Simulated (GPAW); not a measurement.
**HfTeS: band structure with PBEsol**

Crystal: HfTeS.

```
Hf Te S
1.0
     3.81538    0.00000    0.00000
    -1.90769    3.30422    0.00000
     0.00000    0.00000    6.60612
Hf Te S
1 1 1
Direct
  0.33333 0.66667 0.02986
  0.00000 0.00000 0.74743
  0.66667 0.33333 0.22271
```

The cell comes from a database or a generator and needn't be the stable form of this composition.

```yaml
Program: GPAW 26.7.0
Task: band structure
Functional: PBEsol
Potentials_or_basis: PAW data sets generated in the run's folder for this functional
Cutoff: 600 eV
Basis: pw
k_mesh: 8 × 8 × 4
Occupations: fermi-dirac, width 0.05 eV
Spin: no spin polarisation
Maxiter: 150
Band_path: GMKGALHA,LM,KH
Band_points: 60
```

- Pressure: -1.9 GPa
- Largest force: 0.085 eV/Å
- Band gap along the path: none (metal or under the smearing width)

Forces on the atoms (eV/Å):
```
Hf   0.000  0.000  0.085
Te   0.000  0.000 -0.044
S    0.000  0.000 -0.041
```

Stress tensor (GPa, compression positive):
```
-2.66  0.00  0.00
 0.00 -2.66  0.00
 0.00  0.00 -0.49
```

Levels at the corners of the path, in eV from the Fermi level:
```tsv
point	band 8	band 9	band 10	band 11	band 12	band 13	band 14	band 15	band 16	band 17
Γ	-3.81	-3.81	-1.19	0.10	0.10	0.70	0.70	1.34	3.11	4.20
M	-4.01	-3.61	-3.49	-2.50	-1.41	0.12	2.31	2.38	3.74	4.60
K	-4.72	-4.04	-3.16	-2.82	-2.52	1.33	1.70	2.43	3.59	4.34
Γ	-3.81	-3.81	-1.19	0.10	0.10	0.70	0.70	1.34	3.11	4.20
A	-3.79	-3.79	-2.71	0.01	0.01	0.68	0.68	1.61	4.05	4.49
L	-4.42	-3.65	-3.22	-1.91	-1.31	0.00	2.28	2.39	3.59	4.25
H	-4.76	-4.35	-3.14	-2.62	-2.43	1.32	1.62	1.85	3.96	5.25
A	-3.79	-3.79	-2.71	0.01	0.01	0.68	0.68	1.61	4.05	4.49
L	-4.42	-3.65	-3.22	-1.91	-1.31	0.00	2.28	2.39	3.59	4.25
M	-4.01	-3.61	-3.49	-2.50	-1.41	0.12	2.31	2.38	3.74	4.60
K	-4.72	-4.04	-3.16	-2.82	-2.52	1.33	1.70	2.43	3.59	4.34
H	-4.76	-4.35	-3.14	-2.62	-2.43	1.32	1.62	1.85	3.96	5.25
```

Wall time 92 s on 1 thread of Arm Neoverse V2 (shared host), peak memory 0.4 GiB.

Caveat: spin-orbit coupling is left out, which moves the levels of the heavy elements; this functional lacks dispersion, which binds the layers, so the pressure and a relaxed spacing across them are unreliable.
